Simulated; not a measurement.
# SiC: optics and band edges, part 3 of 3

Aim: levels on a fine mesh, and what follows from them: optical spectra of independent particles, band edges or the Fermi surface. Runs: cell and atoms relaxed (PAW); reference run (PAW); unstrained (PAW); all lengths changed by -0.5 % (PAW); all lengths changed by +0.5 % (PAW); z strained by -0.5 %, x and y held (PAW); z strained by +0.5 %, x and y held (PAW); equal xy, yz and zx engineering shears of -0.5 % (PAW); equal xy, yz and zx engineering shears of +0.5 % (PAW).

DFT LDA. Earlier steps stand in the parts before.

### Step 9. Z strained by -0.5 %, x and y held, PAW

input.yaml reads:

```yaml
crystal:
  lattice:
    - [3.05636176261, 0.0, 0.0]
    - [-1.5281808813, 2.64688692958, 0.0]
    - [0.0, 0.0, 4.99083388092]
  atoms:
    - { symbol: Si, position: [0.333333333333, 0.666666666667, 0.00459563708] }
    - { symbol: Si, position: [0.666666666667, 0.333333333333, 0.50459563708] }
    - { symbol: C, position: [0.333333333333, 0.666666666667, 0.38040436292] }
    - { symbol: C, position: [0.666666666667, 0.333333333333, 0.88040436292] }
kpoints:
  mp_grid: { grid: [8, 8, 4] }
scf:
  occupations: { method: fixed }
  convergence: { dr2_threshold: 1.0e-10 }
hamiltonian:
  xc: lda
  pseudopotentials: { kind: paw }
output:
  forces: true
  stress: true
  eigenstates:
    kpoints:
      - [0.0, 0.0, 0.0]
      - [-0.666666667, 0.333333333, 0.0]
      - [0.5, -0.5, 0.0]
      - [0.0, 0.5, 0.0]
      - [0.5, 0.0, 0.0]
      - [0.0, 0.0, -0.5]
      - [-0.5, 0.0, -0.5]
      - [-0.5, 0.5, -0.5]
      - [0.0, -0.5, -0.5]
relax:
  f_tol: 0.002
  max_steps: 30
```

Command:

```
dft run input.yaml --threads 2 --pin off --max-ram 6144MiB --backend cpu --events-out ev --progress --plain --runs-dir out
```

Log, shortened:

```text
[...]
Pseudopotentials: kind: paw
Pseudopotential: Si, paw, valence charge 4, recommended cutoff 420 eV (normal), Si.paw
Pseudopotential: C, paw, valence charge 4, recommended cutoff 420 eV (normal), C.paw
Functional definition: SPW92
[...]
Crystal: 4 atoms, lattice volume = 40.375 Å³
Basis set: ecut = 420 eV, 785 PW (Γ)
Bands: 12, of which v1, the nominal top of the filled ones, is band 8 counted from 1 (7 counted from 0)
[...]
  F+E_penalty+E_count = -1704.38994408 eV   max|allowed force component| = 1.981e-4 eV/Å
  atoms:
    - { symbol: Si, position: [0.3333333333333334, 0.6666666666666669, 0.0043011309602152045] }
    - { symbol: Si, position: [0.666666666666667, 0.3333333333333335, 0.5043011309602153] }
    - { symbol: C, position: [0.3333333333333334, 0.6666666666666669, 0.3806988690397849] }
    - { symbol: C, position: [0.666666666666667, 0.3333333333333335, 0.8806988690397849] }
```

Run time: 2.4 s. Hardware: 2 threads of Arm Neoverse V1, shared host; peak memory 0.29 GiB.

Gap on the 8×8×4 mesh: 2.4237 eV.

### Step 10. Z strained by +0.5 %, x and y held, PAW

Edit input.yaml of step 9 so:

```diff
@@ -4,3 +4,3 @@
     - [-1.5281808813, 2.64688692958, 0.0]
-    - [0.0, 0.0, 4.99083388092]
+    - [0.0, 0.0, 5.0409930154]
   atoms:
```

Command:

```
dft run input.yaml --threads 2 --pin off --max-ram 6144MiB --backend cpu --events-out ev --progress --plain --runs-dir out
```

Log, shortened:

```text
[...]
[... 4 set-up lines as earlier in the session ...]
[...]
Crystal: 4 atoms, lattice volume = 40.781 Å³
Basis set: ecut = 420 eV, 785 PW (Γ)
Bands: 12, of which v1, the nominal top of the filled ones, is band 8 counted from 1 (7 counted from 0)
[...]
  F+E_penalty+E_count = -1704.38997550 eV   max|allowed force component| = 1.391e-4 eV/Å
  atoms:
    - { symbol: Si, position: [0.33333333333333337, 0.6666666666666669, 0.004845411900345585] }
    - { symbol: Si, position: [0.6666666666666669, 0.3333333333333334, 0.5048454119003457] }
    - { symbol: C, position: [0.33333333333333337, 0.6666666666666669, 0.38015458809965447] }
    - { symbol: C, position: [0.6666666666666669, 0.3333333333333334, 0.8801545880996544] }
```

Run time: 2.5 s. Hardware: 2 threads of Arm Neoverse V1, shared host; peak memory 0.29 GiB.

Gap on the 8×8×4 mesh: 2.3637 eV.

### Step 11. Equal xy, yz and zx engineering shears of -0.5 %, PAW

Edit input.yaml of step 10 so:

```diff
@@ -2,5 +2,5 @@
   lattice:
-    - [3.05636176261, 0.0, 0.0]
-    - [-1.5281808813, 2.64688692958, 0.0]
-    - [0.0, 0.0, 5.0409930154]
+    - [3.05636176261, -0.00764090441, -0.00764090441]
+    - [-1.53479809863, 2.65070738178, -0.00279676512]
+    - [-0.01253978362, -0.01253978362, 5.01591344816]
   atoms:
```

Command:

```
dft run input.yaml --threads 2 --pin off --max-ram 6144MiB --backend cpu --events-out ev --progress --plain --runs-dir out
```

Log, shortened:

```text
[...]
[... 4 set-up lines as earlier in the session ...]
[...]
Crystal: 4 atoms, lattice volume = 40.577 Å³
Basis set: ecut = 420 eV, 785 PW (Γ)
Bands: 12, of which v1, the nominal top of the filled ones, is band 8 counted from 1 (7 counted from 0)
[...]
  F+E_penalty+E_count = -1704.39024585 eV   max|allowed force component| = 1.733e-4 eV/Å
  atoms:
    - { symbol: Si, position: [0.33382448336074233, 0.6669594536240937, 0.004587028137766192] }
    - { symbol: Si, position: [0.6669755068181091, 0.3336260200716378, 0.5045842243248817] }
    - { symbol: C, position: [0.33368232173104423, 0.6663803010897841, 0.38041701081565343] }
    - { symbol: C, position: [0.6655176880901047, 0.3330342252144845, 0.8804117367216987] }
```

Run time: 11 s. Hardware: 2 threads of Arm Neoverse V1, shared host; peak memory 0.36 GiB.

Gap on the 8×8×4 mesh: 2.3564 eV.

### Step 12. Equal xy, yz and zx engineering shears of +0.5 %, PAW

Edit input.yaml of step 11 so:

```diff
@@ -2,5 +2,5 @@
   lattice:
-    - [3.05636176261, -0.00764090441, -0.00764090441]
-    - [-1.53479809863, 2.65070738178, -0.00279676512]
-    - [-0.01253978362, -0.01253978362, 5.01591344816]
+    - [3.05636176261, 0.00764090441, 0.00764090441]
+    - [-1.52156366398, 2.64306647737, 0.00279676512]
+    - [0.01253978362, 0.01253978362, 5.01591344816]
   atoms:
```

Command:

```
dft run input.yaml --threads 2 --pin off --max-ram 6144MiB --backend cpu --events-out ev --progress --plain --runs-dir out
```

Log, shortened:

```text
[...]
[... 4 set-up lines as earlier in the session ...]
[...]
Crystal: 4 atoms, lattice volume = 40.577 Å³
Basis set: ecut = 420 eV, 785 PW (Γ)
Bands: 12, of which v1, the nominal top of the filled ones, is band 8 counted from 1 (7 counted from 0)
[...]
  F+E_penalty+E_count = -1704.39022037 eV   max|allowed force component| = 2.197e-4 eV/Å
  atoms:
    - { symbol: Si, position: [0.33283882485292837, 0.666379135330842, 0.004587165166639207] }
    - { symbol: Si, position: [0.6663750432001295, 0.33304533559252614, 0.5045843262656188] }
    - { symbol: C, position: [0.3330170168770056, 0.6669607269781007, 0.38041684143635923] }
    - { symbol: C, position: [0.667769115069937, 0.333614802098531, 0.8804116671313827] }
```

It took 12 s on 2 threads of Arm Neoverse V1, shared host; peak memory 0.36 GiB.

Gap on the 8×8×4 mesh: 2.3626 eV.

### Step 13. Side by side

| run | mesh | gap (eV) | direct gap (eV) | ε∞ (xx) |
| --- | --- | --- | --- | --- |
| reference run, PAW | 12×12×8 | 2.131 | 3.920 | 7.22 |

Deformation potentials: slopes of each set's centre against the top valence set, and in brackets the rate at which a degenerate set splits.

```
point        side  bands  level (eV)  d/d ln V (eV)  d/d εzz (eV)  d/d shear (eV)
    Γ     valence      2        0.00           0.00          0.00     0.00 (8.52)
    Γ  conduction      1        4.92          -8.50          5.10           -0.12
    K     valence      1       -3.90           3.19         -4.17           -0.20
    K  conduction      1        2.13           1.81         -5.90           -0.13
    M     valence      1       -1.20           0.29         -2.37           -7.47
    M  conduction      1        2.72          -1.71          3.64          -11.37
    M     valence      1       -1.20           0.29         -2.37           -0.13
    M  conduction      1        2.72          -1.71          3.64           -0.13
    M     valence      1       -1.20           0.29         -2.37            7.22
    M  conduction      1        2.72          -1.71          3.64           11.11
    A  conduction      2        5.99          -8.54          0.70    -0.13 (0.70)
    L  conduction      2        3.26          -2.11         -7.81     4.40 (9.95)
    L  conduction      2        3.26          -2.11         -7.81    -4.66 (2.67)
    L  conduction      2        3.26          -2.11         -7.81    -0.13 (7.27)
```

### Step 14. What came out

What follows sums up all 3 parts.

```
                                    quantity             value
                                   gap (PAW)           2.13 eV
                            least direct gap           3.92 eV
                             ε∞ (xx, yy, zz)  7.22, 7.22, 7.57
           strongest local maximum of Im εxx            6.6 eV
           peak of the loss function along x           21.9 eV
volume deformation potential of the gap to K           1.81 eV
```

The gap is 2.13 eV, indirect; absorption without phonons starts at 3.92 eV. It is a Kohn-Sham gap, and the spectra are not shifted. The spectra hold no excitons and no local fields. The gap to K widens as the cell expands, by 18 meV for each per cent of volume. Cautions: frozen-core PAW files fitted under PBE, their cores solved anew for the functional of the run; semilocal gaps are low, and what follows the gap (onsets, screening, light masses) shifts with it.
